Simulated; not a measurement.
# Li3Ag: a trial structure relaxed, part 2 of 2

Aim: relax Li3Ag from this start, structure listed in a database for this formula (I4/mmm, No. 139), and see where it ends.

DFT r2SCAN, scalar-relativistic, plane waves, PAW.

### 3 The relaxation

File input.yaml:

```yaml
crystal:
  lattice:
    - [-2.10912455, 2.10912455, 3.66858413]
    - [2.10912455, -2.10912455, 3.66858413]
    - [2.10912455, 2.10912455, -3.66858413]
  atoms:
    - { symbol: Li, position: [0.25, 0.75, 0.5] }
    - { symbol: Li, position: [0.75, 0.25, 0.5] }
    - { symbol: Li, position: [0.5, 0.5, 0.0] }
    - { symbol: Ag, position: [0.0, 0.0, 0.0] }
basis:
  ecutwfc: 500
kpoints:
  mp_grid: { grid: [16, 16, 16] }
hamiltonian:
  xc: r2scan
scf:
  occupations: { method: gaussian, width: 0.1 }
output:
  forces: true
  stress: true
  eigenvalues: true
relax:
  adjacent_minimum: "off"
  f_tol: 0.01
  max_steps: 80
  cell: { stress_tol: 0.05 }
```

Command:

```bash
$ dft run input.yaml --threads 1 --pin off --max-ram 2560MiB --backend cpu --events-out ev --progress --plain --runs-dir out
```

What it wrote:

```text
Warning: RAYON_NUM_THREADS=1 ignored (pool sized by the plan → 1); use --threads N
Engine: dft, aarch64-unknown-linux-gnu
Pseudopotentials: kind: paw
Pseudopotential: Li, paw, valence charge 3, recommended cutoff 500 eV (meta_gga), Li.paw
Pseudopotential: Ag, paw, valence charge 19, recommended cutoff 500 eV (meta_gga), Ag.paw
Functional definition: r2SCAN
  parameter k0 = 0.174
  parameter k1 = 0.065
  parameter a1 = 4.9479
  exchange = r2scan_x(k0 = k0, k1 = k1, a1 = a1)
  correlation = r2scan_c
Crystal: 4 atoms, lattice volume = 65.277 Å³
Basis set: ecut = 500 eV, 1669 PW (Γ), exchange–correlation on 144×144×144 points (64 copies of the dense FFT grid, shifted against one another)
Bands: 18, of which v1, the nominal top of the filled ones, is band 14 counted from 1 (13 counted from 0)
Symmetry: 16 space group operations
Space group: I4/mmm (ITA 139), of the structure as read, at distance tolerance 4.0e-5 Å
k-points: 349 of 4096
Non-local potential: Li, projectors of the file, l = 0: 3, l = 1: 2, l = 2: 1
Non-local potential: Ag, projectors of the file, l = 0: 3, l = 1: 2, l = 2: 2, l = 3: 1
PAW form: soft (Blöchl's): semilocal exchange-correlation on the pseudo side does not see the compensation charge
PAW frozen core: Ag, regenerated for the run's functional (the file was generated under x = pbe(κ = 0.804, μ = 0.2195149727645171), c = pbe(β = 0.06672455060314922))
PAW one-centre angular grid: Li, 302 points (default); XC on 327 of its mesh's 2665 points in the sphere
PAW one-centre angular grid: Ag, 590 points (default); XC on 160 Gauss nodes
Initial density: superposition of atomic densities (neutral atoms: chi_scale 0, normalization atom), corrected by the library's trained network
Initial wavefunctions: pseudopotential atomic-orbital guess
Functional: x = r2scan, c = r2scan; τ floored in thin density (d = 2e-4 eV/Å³)
SCF iter   1: F=—  HF=-8219.786921 eV  |F-HF|=—  |Δ(HF+E_count)|=         —  Δρ=5.11e-3  dr2=2.10e-2  dr2_τ=3.43e-3  ethr=1.77e-3  ⟨swp⟩=3.4  Hψ=25335  notcnv=0
preconditioner: auto → Kerker (q_TF=auto, 2.369 Å⁻¹)  [metal: Δε(μ)=0.005 eV  Ē_g=7.807 eV  σ=0.100 eV  W_gap=0.03  n_scr=14 (ndim 8)  ℏωp=17.2 eV  f_vac=0.000  D(μ)=1.39/eV (n_scr^D=10)]
SCF iter   2: F=—  HF=-8219.797022 eV  |F-HF|=—  |Δ(HF+E_count)|=   1.01e-2  Δρ=2.61e-3  dr2=4.31e-3  dr2_τ=3.10e-4  ethr=7.52e-5  ⟨swp⟩=2.0  Hψ=13893  notcnv=0  defer=67
SCF iter   3: F=—  HF=-8219.796571 eV  |F-HF|=—  |Δ(HF+E_count)|=   4.51e-4  Δρ=9.49e-4  dr2=1.09e-3  dr2_τ=2.52e-5  ethr=1.54e-5  ⟨swp⟩=2.0  Hψ=8406  notcnv=0  defer=67
SCF iter   4: F=—  HF=-8219.796469 eV  |F-HF|=—  |Δ(HF+E_count)|=   1.02e-4  Δρ=3.35e-4  dr2=1.03e-4  dr2_τ=2.77e-6  ethr=3.90e-6  ⟨swp⟩=2.0  Hψ=8234  notcnv=0  defer=67
SCF iter   5: F=—  HF=-8219.796479 eV  |F-HF|=—  |Δ(HF+E_count)|=   1.03e-5  Δρ=9.05e-5  dr2=8.39e-6  dr2_τ=3.36e-7  ethr=3.69e-7  ⟨swp⟩=2.7  Hψ=11130  notcnv=0  defer=67
SCF iter   6: F=—  HF=-8219.796476 eV  |F-HF|=—  |Δ(HF+E_count)|=   3.21e-6  Δρ=2.71e-5  dr2=5.79e-7  dr2_τ=9.14e-9  ethr=2.99e-8  ⟨swp⟩=2.0  Hψ=9551  notcnv=0  defer=67
SCF iter   7: F=-8219.796476 eV  HF=-8219.796476 eV  |F-HF|=8.13e-9  |Δ(HF+E_count)|=   1.69e-8  Δρ=8.65e-6  dr2=8.85e-8  dr2_τ=1.50e-9  ethr=3.57e-10  ⟨swp⟩=6.0  Hψ=26125  notcnv=0
SCF 1 converged in 7 iterations: F = -8219.796476 eV  dr2 = 8.85e-8
relax step   1: F+E_penalty+E_count = -8219.79647614 eV  Δ(F+E_penalty+E_count) = +0.000e0 eV  max|allowed force component| = 6.939e-18 eV/Å  Δτ_max = 0.0000 Å  P = +0.612 GPa  Ω = 65.277 Å³  (7 SCF iters, dr2 threshold 1.00e-7 eV, accepted)
Crystal: 4 atoms, lattice volume = 66.772 Å³
Basis set: ecut = 500 eV, 1685 PW (Γ), exchange–correlation on 144×144×144 points (64 copies of the dense FFT grid, shifted against one another)
Initial density: handed on by an earlier stage of this run
Initial wavefunctions: those handed on with the density
iter 1 solved again at ethr=2.38e-5 eV; its pass at ethr=3.10e-3 eV (dr2=6.67e-3 eV) is discarded
SCF iter   1: F=—  HF=-8219.781738 eV  |F-HF|=—  |Δ(HF+E_count)|=         —  Δρ=2.76e-3  dr2=7.16e-3  dr2_τ=1.17e-2  ethr=2.38e-5  ⟨swp⟩=1.0  Hψ=32550  notcnv=0
preconditioner: auto → Kerker (q_TF=auto, 2.360 Å⁻¹)  [metal: Δε(μ)=0.002 eV  Ē_g=7.652 eV  σ=0.100 eV  W_gap=0.01  n_scr=14 (ndim 8)  ℏωp=17.0 eV  f_vac=0.000  D(μ)=1.39/eV (n_scr^D=10)]
SCF iter   2: F=—  HF=-8219.799191 eV  |F-HF|=—  |Δ(HF+E_count)|=   1.75e-2  Δρ=1.05e-3  dr2=6.62e-4  dr2_τ=7.32e-5  ethr=2.38e-5  ⟨swp⟩=2.0  Hψ=10829  notcnv=0
SCF iter   3: F=—  HF=-8219.799068 eV  |F-HF|=—  |Δ(HF+E_count)|=   1.24e-4  Δρ=5.85e-4  dr2=3.25e-4  dr2_τ=1.37e-5  ethr=2.36e-6  ⟨swp⟩=1.0  Hψ=6282  notcnv=0
SCF iter   4: F=—  HF=-8219.799010 eV  |F-HF|=—  |Δ(HF+E_count)|=   5.77e-5  Δρ=2.61e-4  dr2=6.43e-5  dr2_τ=1.84e-6  ethr=1.16e-6  ⟨swp⟩=1.2  Hψ=6478  notcnv=0
SCF iter   5: F=—  HF=-8219.798993 eV  |F-HF|=—  |Δ(HF+E_count)|=   1.65e-5  Δρ=4.87e-5  dr2=3.61e-6  dr2_τ=5.01e-8  ethr=2.30e-7  ⟨swp⟩=2.8  Hψ=10798  notcnv=0
SCF iter   6: F=-8219.798993 eV  HF=-8219.798993 eV  |F-HF|=1.67e-8  |Δ(HF+E_count)|=   7.81e-7  Δρ=9.86e-6  dr2=8.26e-8  dr2_τ=3.30e-9  ethr=1.43e-9  ⟨swp⟩=3.1  Hψ=25779  notcnv=0
SCF 2 converged in 6 iterations: F = -8219.798993 eV  dr2 = 8.26e-8
relax step   2: F+E_penalty+E_count = -8219.79899262 eV  Δ(F+E_penalty+E_count) = -2.516e-3 eV  max|allowed force component| = 1.041e-17 eV/Å  Δτ_max = 0.0000 Å  P = -0.016 GPa  Ω = 66.772 Å³  energy of the carried Pulay correction = -2.619e-4 eV  (6 SCF iters, dr2 threshold 4.00e-7 eV, accepted)
Initial wavefunctions: pseudopotential atomic-orbital guess (no wavefunctions were taken with the density)
iter 1 solved again at ethr=2.31e-8 eV; its pass at ethr=3.10e-3 eV (dr2=6.46e-6 eV) is discarded
SCF iter   1: F=—  HF=-8219.798997 eV  |F-HF|=—  |Δ(HF+E_count)|=         —  Δρ=1.63e-4  dr2=6.03e-7  dr2_τ=1.19e-6  ethr=2.31e-8  ⟨swp⟩=3.0  Hψ=42560  notcnv=0
preconditioner: auto → Kerker (q_TF=auto, 2.360 Å⁻¹)  [metal: Δε(μ)=0.007 eV  Ē_g=7.608 eV  σ=0.100 eV  W_gap=0.04  n_scr=14 (ndim 8)  ℏωp=17.0 eV  f_vac=0.000  D(μ)=1.39/eV (n_scr^D=10)]
SCF iter   2: F=—  HF=-8219.799200 eV  |F-HF|=—  |Δ(HF+E_count)|=   2.03e-4  Δρ=8.20e-5  dr2=1.73e-7  dr2_τ=1.01e-6  ethr=2.15e-9  ⟨swp⟩=2.0  Hψ=9843  notcnv=0
SCF iter   3: F=—  HF=-8219.799270 eV  |F-HF|=—  |Δ(HF+E_count)|=   7.00e-5  Δρ=8.67e-6  dr2=2.10e-8  dr2_τ=7.96e-9  ethr=6.16e-10  ⟨swp⟩=2.0  Hψ=9843  notcnv=0
SCF iter   4: F=—  HF=-8219.799270 eV  |F-HF|=—  |Δ(HF+E_count)|=   3.69e-7  Δρ=3.10e-6  dr2=5.88e-9  dr2_τ=9.05e-10  ethr=7.51e-11  ⟨swp⟩=3.0  Hψ=11472  notcnv=0
SCF iter   5: F=—  HF=-8219.799270 eV  |F-HF|=—  |Δ(HF+E_count)|=   5.22e-8  Δρ=6.42e-7  dr2=5.30e-10  dr2_τ=2.33e-11  ethr=2.10e-11  ⟨swp⟩=2.9  Hψ=9659  notcnv=0
SCF iter   6: F=-8219.799270 eV  HF=-8219.799270 eV  |F-HF|=1.46e-11  |Δ(HF+E_count)|=  7.71e-10  Δρ=2.09e-7  dr2=3.37e-11  dr2_τ=1.38e-12  ethr=1.00e-12  ⟨swp⟩=2.9  Hψ=23893  notcnv=0
SCF 3 converged in 6 iterations: F = -8219.799270 eV  dr2 = 3.37e-11
relax step   3: F+E_penalty+E_count = -8219.79927043 eV  Δ(F+E_penalty+E_count) = -2.778e-4 eV  max|allowed force component| = 6.072e-18 eV/Å  Δτ_max = 0.0000 Å  P = -0.013 GPa  Ω = 66.772 Å³  stress off target by 5.21e-2 GPa  SCF on the basis re-selected at this cell (its energy is not comparable with the rows above)  (6 SCF iters)
basis re-selected at this cell: Δ(F+E_penalty+E_count) = -2.778e-4 eV, ΔP = +0.003 GPa vs the last step (what re-selecting the basis moved, of the pressure what is left beyond the Pulay correction that the steps carried, after the strain that the cell walked since its last selection, with what the two solves' SCF thresholds leave and, on support functions, any second-order correction that the steps lacked; it is no measure of the basis error at this ecutwfc). This SCF's stress stands 5.21e-2 GPa from its target on what of the cell is left free (relax.cell.stress_tol is 5.00e-2 GPa) and its largest allowed force component is 6.07e-18 eV/Å (relax.f_tol is 1.00e-2 eV/Å): not within both, so this SCF does not close the relaxation
Crystal: 4 atoms, lattice volume = 66.749 Å³
iter 1 solved again at ethr=1.83e-8 eV; its pass at ethr=3.10e-3 eV (dr2=5.13e-6 eV) is discarded
SCF iter   1: F=—  HF=-8219.799215 eV  |F-HF|=—  |Δ(HF+E_count)|=         —  Δρ=5.60e-5  dr2=2.14e-6  dr2_τ=8.06e-5  ethr=1.83e-8  ⟨swp⟩=2.9  Hψ=33389  notcnv=0
preconditioner: auto → Kerker (q_TF=auto, 2.361 Å⁻¹)  [metal: Δε(μ)=0.007 eV  Ē_g=7.608 eV  σ=0.100 eV  W_gap=0.04  n_scr=14 (ndim 8)  ℏωp=17.0 eV  f_vac=0.000  D(μ)=1.38/eV (n_scr^D=10)]
SCF iter   2: F=—  HF=-8219.799327 eV  |F-HF|=—  |Δ(HF+E_count)|=   1.12e-4  Δρ=4.38e-5  dr2=8.73e-7  dr2_τ=3.36e-8  ethr=7.65e-9  ⟨swp⟩=2.6  Hψ=11542  notcnv=0
SCF iter   3: F=—  HF=-8219.799327 eV  |F-HF|=—  |Δ(HF+E_count)|=   1.30e-7  Δρ=2.74e-5  dr2=3.82e-7  dr2_τ=2.46e-8  ethr=3.12e-9  ⟨swp⟩=1.0  Hψ=6282  notcnv=0
SCF iter   4: F=—  HF=-8219.799327 eV  |F-HF|=—  |Δ(HF+E_count)|=   1.25e-7  Δρ=5.79e-6  dr2=1.76e-8  dr2_τ=6.32e-10  ethr=1.37e-9  ⟨swp⟩=2.6  Hψ=10018  notcnv=0
SCF iter   5: F=-8219.799327 eV  HF=-8219.799327 eV  |F-HF|=1.78e-10  |Δ(HF+E_count)|=   2.01e-9  Δρ=1.93e-6  dr2=3.98e-9  dr2_τ=9.77e-11  ethr=2.43e-11  ⟨swp⟩=4.0  Hψ=20025  notcnv=0
SCF 4 converged in 5 iterations: F = -8219.799327 eV  dr2 = 3.98e-9
relax step   4: F+E_penalty+E_count = -8219.79932719 eV  Δ(F+E_penalty+E_count) = -5.676e-5 eV  max|allowed force component| = 6.939e-18 eV/Å  Δτ_max = 0.0000 Å  P = -0.005 GPa  Ω = 66.749 Å³  energy of the carried Pulay correction = +3.833e-6 eV  (5 SCF iters, dr2 threshold 6.79e-9 eV, accepted)
Crystal: 4 atoms, lattice volume = 66.721 Å³
Basis set: ecut = 500 eV, 1701 PW (Γ), exchange–correlation on 144×144×144 points (64 copies of the dense FFT grid, shifted against one another)
iter 1 solved again at ethr=5.65e-8 eV; its pass at ethr=3.10e-3 eV (dr2=1.58e-5 eV) is discarded
SCF iter   1: F=—  HF=-8219.797224 eV  |F-HF|=—  |Δ(HF+E_count)|=         —  Δρ=1.84e-4  dr2=1.40e-5  dr2_τ=1.64e-3  ethr=5.65e-8  ⟨swp⟩=3.0  Hψ=37740  notcnv=0
preconditioner: auto → Kerker (q_TF=auto, 2.361 Å⁻¹)  [metal: Δε(μ)=0.009 eV  Ē_g=7.611 eV  σ=0.100 eV  W_gap=0.05  n_scr=14 (ndim 8)  ℏωp=17.0 eV  f_vac=0.000  D(μ)=1.33/eV (n_scr^D=10)]
SCF iter   2: F=—  HF=-8219.799490 eV  |F-HF|=—  |Δ(HF+E_count)|=   2.27e-3  Δρ=1.88e-4  dr2=1.50e-5  dr2_τ=3.91e-7  ethr=5.01e-8  ⟨swp⟩=3.0  Hψ=13282  notcnv=0
SCF iter   3: F=—  HF=-8219.799492 eV  |F-HF|=—  |Δ(HF+E_count)|=   1.96e-6  Δρ=1.10e-4  dr2=5.56e-6  dr2_τ=3.90e-7  ethr=5.01e-8  ⟨swp⟩=1.0  Hψ=6282  notcnv=0
SCF iter   4: F=—  HF=-8219.799488 eV  |F-HF|=—  |Δ(HF+E_count)|=   3.52e-6  Δρ=4.68e-5  dr2=1.19e-6  dr2_τ=3.15e-8  ethr=1.99e-8  ⟨swp⟩=1.2  Hψ=6345  notcnv=0
SCF iter   5: F=—  HF=-8219.799489 eV  |F-HF|=—  |Δ(HF+E_count)|=   5.74e-7  Δρ=3.86e-5  dr2=6.72e-7  dr2_τ=2.23e-8  ethr=4.25e-9  ⟨swp⟩=2.0  Hψ=10849  notcnv=0
SCF iter   6: F=—  HF=-8219.799489 eV  |F-HF|=—  |Δ(HF+E_count)|=   5.96e-8  Δρ=2.59e-5  dr2=3.38e-7  dr2_τ=1.23e-8  ethr=2.40e-9  ⟨swp⟩=1.0  Hψ=6282  notcnv=0
SCF iter   7: F=—  HF=-8219.799489 eV  |F-HF|=—  |Δ(HF+E_count)|=   1.07e-8  Δρ=1.29e-5  dr2=9.34e-8  dr2_τ=2.81e-9  ethr=1.21e-9  ⟨swp⟩=1.0  Hψ=6282  notcnv=0
SCF iter   8: F=-8219.799489 eV  HF=-8219.799489 eV  |F-HF|=4.38e-10  |Δ(HF+E_count)|=   1.54e-9  Δρ=8.78e-7  dr2=3.49e-10  dr2_τ=4.69e-11  ethr=2.56e-11  ⟨swp⟩=3.7  Hψ=24760  notcnv=0
the search or the solves at the SCF's close seem to have found levels that the self-consistency loop had missed (the run counts 1). By its estimate they hold under 1e-12 electrons; where the run keeps them, the occupations were computed again with them
SCF 5 converged in 8 iterations: F = -8219.799489 eV  dr2 = 3.49e-10
relax step   5: F+E_penalty+E_count = -8219.79948873 eV  Δ(F+E_penalty+E_count) = -1.615e-4 eV  max|allowed force component| = 4.337e-18 eV/Å  Δτ_max = 0.0000 Å  P = +0.002 GPa  Ω = 66.721 Å³  energy of the carried Pulay correction = +8.178e-6 eV  (8 SCF iters, dr2 threshold 7.17e-9 eV, accepted)
Crystal: 4 atoms, lattice volume = 66.716 Å³
iter 1 solved again at ethr=1.01e-7 eV; its pass at ethr=3.10e-3 eV (dr2=2.84e-5 eV) is discarded
SCF iter   1: F=—  HF=-8219.798657 eV  |F-HF|=—  |Δ(HF+E_count)|=         —  Δρ=1.09e-4  dr2=4.32e-6  dr2_τ=6.18e-4  ethr=1.01e-7  ⟨swp⟩=3.0  Hψ=33900  notcnv=0
preconditioner: auto → Kerker (q_TF=auto, 2.361 Å⁻¹)  [metal: Δε(μ)=0.007 eV  Ē_g=7.613 eV  σ=0.100 eV  W_gap=0.04  n_scr=14 (ndim 8)  ℏωp=17.0 eV  f_vac=0.000  D(μ)=1.32/eV (n_scr^D=10)]
SCF iter   2: F=—  HF=-8219.799507 eV  |F-HF|=—  |Δ(HF+E_count)|=   8.50e-4  Δρ=1.15e-4  dr2=5.56e-6  dr2_τ=1.43e-7  ethr=1.54e-8  ⟨swp⟩=3.0  Hψ=13358  notcnv=0
SCF iter   3: F=—  HF=-8219.799510 eV  |F-HF|=—  |Δ(HF+E_count)|=   3.42e-6  Δρ=6.59e-5  dr2=1.98e-6  dr2_τ=1.41e-7  ethr=1.54e-8  ⟨swp⟩=1.0  Hψ=6282  notcnv=0
SCF iter   4: F=—  HF=-8219.799515 eV  |F-HF|=—  |Δ(HF+E_count)|=   5.45e-6  Δρ=1.03e-5  dr2=6.72e-8  dr2_τ=1.97e-9  ethr=7.08e-9  ⟨swp⟩=2.6  Hψ=10071  notcnv=0
SCF iter   5: F=—  HF=-8219.799515 eV  |F-HF|=—  |Δ(HF+E_count)|=   2.68e-8  Δρ=4.71e-6  dr2=1.52e-8  dr2_τ=6.90e-10  ethr=2.40e-10  ⟨swp⟩=2.1  Hψ=8738  notcnv=0
SCF iter   6: F=—  HF=-8219.799515 eV  |F-HF|=—  |Δ(HF+E_count)|=  5.89e-10  Δρ=3.51e-6  dr2=6.89e-9  dr2_τ=2.42e-10  ethr=5.44e-11  ⟨swp⟩=2.2  Hψ=8137  notcnv=0
SCF iter   7: F=—  HF=-8219.799515 eV  |F-HF|=—  |Δ(HF+E_count)|=  2.51e-10  Δρ=2.47e-6  dr2=3.31e-9  dr2_τ=7.62e-11  ethr=2.46e-11  ⟨swp⟩=1.0  Hψ=6282  notcnv=0
SCF iter   8: F=—  HF=-8219.799515 eV  |F-HF|=—  |Δ(HF+E_count)|=  4.40e-10  Δρ=5.56e-7  dr2=1.98e-10  dr2_τ=1.98e-12  ethr=1.18e-11  ⟨swp⟩=2.0  Hψ=7020  notcnv=0
SCF iter   9: F=-8219.799515 eV  HF=-8219.799515 eV  |F-HF|=3.64e-12  |Δ(HF+E_count)|=  4.37e-11  Δρ=5.80e-8  dr2=3.50e-12  dr2_τ=2.13e-13  ethr=1.00e-12  ⟨swp⟩=3.3  Hψ=22889  notcnv=0
SCF 6 converged in 9 iterations: F = -8219.799515 eV  dr2 = 3.50e-12
relax step   6: F+E_penalty+E_count = -8219.79951541 eV  Δ(F+E_penalty+E_count) = -2.669e-5 eV  max|allowed force component| = 7.806e-18 eV/Å  Δτ_max = 0.0000 Å  P = +0.002 GPa  Ω = 66.716 Å³  energy of the carried Pulay correction = +8.851e-6 eV  (9 SCF iters, accepted)
iter 1 solved again at ethr=2.33e-8 eV; its pass at ethr=3.10e-3 eV (dr2=6.51e-6 eV) is discarded
SCF iter   1: F=—  HF=-8219.799331 eV  |F-HF|=—  |Δ(HF+E_count)|=         —  Δρ=1.23e-4  dr2=2.04e-7  dr2_τ=3.37e-7  ethr=2.33e-8  ⟨swp⟩=3.0  Hψ=42563  notcnv=0
preconditioner: auto → Kerker (q_TF=auto, 2.361 Å⁻¹)  [metal: Δε(μ)=0.008 eV  Ē_g=7.613 eV  σ=0.100 eV  W_gap=0.05  n_scr=14 (ndim 8)  ℏωp=17.0 eV  f_vac=0.000  D(μ)=1.32/eV (n_scr^D=10)]
SCF iter   2: F=—  HF=-8219.799469 eV  |F-HF|=—  |Δ(HF+E_count)|=   1.38e-4  Δρ=6.19e-5  dr2=5.00e-8  dr2_τ=6.67e-7  ethr=7.30e-10  ⟨swp⟩=2.0  Hψ=9825  notcnv=0
SCF iter   3: F=—  HF=-8219.799515 eV  |F-HF|=—  |Δ(HF+E_count)|=   4.59e-5  Δρ=3.41e-6  dr2=1.33e-9  dr2_τ=1.75e-9  ethr=1.79e-10  ⟨swp⟩=2.0  Hψ=9844  notcnv=0
SCF iter   4: F=—  HF=-8219.799515 eV  |F-HF|=—  |Δ(HF+E_count)|=   1.09e-7  Δρ=7.19e-7  dr2=1.39e-10  dr2_τ=5.05e-11  ethr=4.74e-12  ⟨swp⟩=2.0  Hψ=10891  notcnv=0
SCF iter   5: F=-8219.799515 eV  HF=-8219.799515 eV  |F-HF|=1.29e-10  |Δ(HF+E_count)|=   2.29e-9  Δρ=2.67e-7  dr2=3.15e-11  dr2_τ=2.84e-12  ethr=1.00e-12  ⟨swp⟩=4.6  Hψ=21701  notcnv=0
SCF 7 converged in 5 iterations: F = -8219.799515 eV  dr2 = 3.15e-11
relax step   7: F+E_penalty+E_count = -8219.79951515 eV  Δ(F+E_penalty+E_count) = +2.592e-7 eV  max|allowed force component| = 6.072e-18 eV/Å  Δτ_max = 0.0000 Å  P = +0.002 GPa  Ω = 66.716 Å³  stress off target by 4.68e-3 GPa  SCF on the basis re-selected at this cell (its energy is not comparable with the rows above)  (5 SCF iters)
basis re-selected at this cell: Δ(F+E_penalty+E_count) = +2.592e-7 eV, ΔP = -0.000 GPa vs the last step (what re-selecting the basis moved, of the pressure what is left beyond the Pulay correction that the steps carried, after the strain that the cell walked since its last selection, with what the two solves' SCF thresholds leave and, on support functions, any second-order correction that the steps lacked; it is no measure of the basis error at this ecutwfc). This SCF's stress stands 4.68e-3 GPa from its target on what of the cell is left free (relax.cell.stress_tol is 5.00e-2 GPa) and its largest allowed force component is 6.07e-18 eV/Å (relax.f_tol is 1.00e-2 eV/Å): within both
SCF converged after 5 iterations
Free energy (F): -8219.799515 eV
Harris-Foulkes:  -8219.799515 eV  (|F-HF|=1.29e-10)
Internal energy: -8219.792928 eV  (E = F + TS)
E sigma→0 (E₀):  -8219.796221 eV
Entropy (-TS):   -0.006588 eV (-1.647 meV/atom)
Fermi energy:    5.681704 eV
--- Per-component energies (eV) ---
  E_band       = -719.010424
  E_kinetic    = 593.173215
  E_local      = -3892.292973  (includes V_loc(G=0)·N_el)
  E_nonlocal   = -20.079782
  E_hartree    = 1679.423602
  E_xc         = -208.600605
  E_vxc        = -307.675406  (∫ρ·V_xc dr)
  E_paw        = -3986.898568  (= ΣΔE_a)
  E_vpaw       = -473.730548  (= ΣTr[D̂ρ^β])
  E_aug_tail   = -0.000248  (compensation charges beyond the density's cutoff)
  E_vtau       = 22.748122  (kinetic-family band-sum trace: ∫τ·v_τ [+ j·A + Jᵃ·Aᵃ] dr)
  E_ewald      = -2384.008258
  E_core_change = -0.509311  (= ΣΔE_core)
  E_smearing   = -0.006588  (= −TS)
  E_closure    = 0.000000  (closes the sum)
  Σ components = -8219.799515   (vs F -8219.799515, Δ=0.00e0)
--- Forces (eV/Å), atoms counted from 1 ---
  atom   1  Li     0.00000000     0.00000000     0.00000000
  atom   2  Li    -0.00000000    -0.00000000     0.00000000
  atom   3  Li    -0.00000000     0.00000000     0.00000000
  atom   4  Ag    -0.00000000     0.00000000     0.00000000
  max |Σ_I F_I| component: 3.47e-18 eV/Å
--- Stress (GPa, compression-positive) ---
        0.000890       0.000000       0.000000
        0.000000       0.000890      -0.000000
        0.000000       0.000000       0.004684
  P = ⅓ Tr σ = 0.0022 GPa (0.022 kbar)
--- Band table (eV; the first three rows and the last of 349) ---
  k-point 0: bands = ["-89.1617", "-51.7519", "-51.7497", "-51.7497", "-42.2662", "-41.9897", "-41.9734", "0.2662", "0.6567", "0.7748", "0.7748", "0.8597", "0.9880", "9.0733", "9.8941", "9.8941", "10.5639", "10.7872"]
  k-point 1: bands = ["-89.1617", "-51.7519", "-51.7497", "-51.7497", "-42.2661", "-41.9895", "-41.9737", "0.3246", "0.6695", "0.7723", "0.7757", "0.8630", "0.9770", "9.1594", "9.4289", "9.5622", "9.8088", "10.7873"]
  k-point 2: bands = ["-89.1617", "-51.7519", "-51.7497", "-51.7497", "-42.2659", "-41.9887", "-41.9746", "0.4938", "0.7075", "0.7654", "0.7795", "0.8720", "0.9529", "8.5681", "8.6023", "9.4285", "9.5880", "10.7878"]
  k-point 348: bands = ["-89.1618", "-51.7521", "-51.7497", "-51.7497", "-42.2645", "-41.9906", "-41.9740", "0.5787", "0.6817", "0.9738", "0.9738", "1.0202", "2.4367", "3.5286", "6.9047", "6.9047", "10.6360", "12.3877"]
--- Relaxed structure (5 steps of the walk, 5 accepted, 2 SCFs on fresh bases) ---
  F+E_penalty+E_count = -8219.79951515 eV   max|allowed force component| = 6.072e-18 eV/Å   (the final SCF, on the basis selected at the relaxed cell)
  cell:  # Å, volume = 66.7155 Å³
    - [-2.1113214560416926, 2.1113214560416926, 3.7416077397630567]
    - [2.1113214560416926, -2.1113214560416926, 3.7416077397630567]
    - [2.1113214560416926, 2.1113214560416926, -3.7416077397630567]
  atoms:
    - { symbol: Li, position: [0.25, 0.7499999999999998, 0.4999999999999999] }
    - { symbol: Li, position: [0.7499999999999998, 0.25, 0.4999999999999999] }
    - { symbol: Li, position: [0.49999999999999994, 0.49999999999999994, 1.9501746464411618e-36] }
    - { symbol: Ag, position: [-2.2394587485107064e-35, -9.910225924563264e-36, -3.8879868859979256e-35] }
```

It took 11 min on 1 thread of Arm Neoverse N1, shared host; peak memory 0.91 GiB.

The steps of the relaxation:

```
step  energy from step 1 (eV/cell)  largest force component (eV/Å)  pressure (GPa)  volume (Å³)
   1                        0.0000                          0.0000            0.61        65.28
   2                       -0.0025                          0.0000           -0.02        66.77
   3                       -0.0028                          0.0000           -0.01        66.77
   4                       -0.0029                          0.0000            0.00        66.75
   5                       -0.0030                          0.0000            0.00        66.72
   6                       -0.0030                          0.0000            0.00        66.72
   7                       -0.0030                          0.0000            0.00        66.72
```

Step 1 is the start. Steps 3, 7 each repeat the geometry before them on a plane-wave basis chosen anew, so the energy can jump there without any move.

Lengths and angles in the start's conventional setting:

|  | before | after | change |
| --- | --- | --- | --- |
| a (Å) | 4.218 | 4.223 | +0.1 % |
| b (Å) | 4.218 | 4.223 | +0.1 % |
| c (Å) | 7.337 | 7.483 | +2.0 % |
| volume (Å³/atom) | 16.32 | 16.68 | +2.2 % |
| shortest distance (Å) | 2.795 | 2.821 | +0.9 % |
| space group (0.01 Å) | I4/mmm | I4/mmm | same |

Forces and stress were held to the start's 16 operations: a distortion of lower symmetry was not tested.

### 4 Results

What follows sums up all 2 parts. Changes of volume or cell count from the first structure of part 1.

Formation energies count from the elements, computed with the same settings in runs not shown here.

| quantity | value |
| --- | --- |
| cell (conventional) | a = 4.223 Å, b = 4.223 Å, c = 7.483 Å, α = 90.00°, β = 90.00°, γ = 90.00° |
| space group | I4/mmm (No. 139) |
| volume | 16.68 Å³/atom |
| gap on the mesh | none (metal) |
| formation energy from the elements | -0.112 eV/atom |

The space group stayed I4/mmm, and from the first guess the volume went from 16.32 to 16.68 Å³/atom. With -0.11 eV/atom it lies under the elements, which doesn't yet make it stable against other compounds of them.
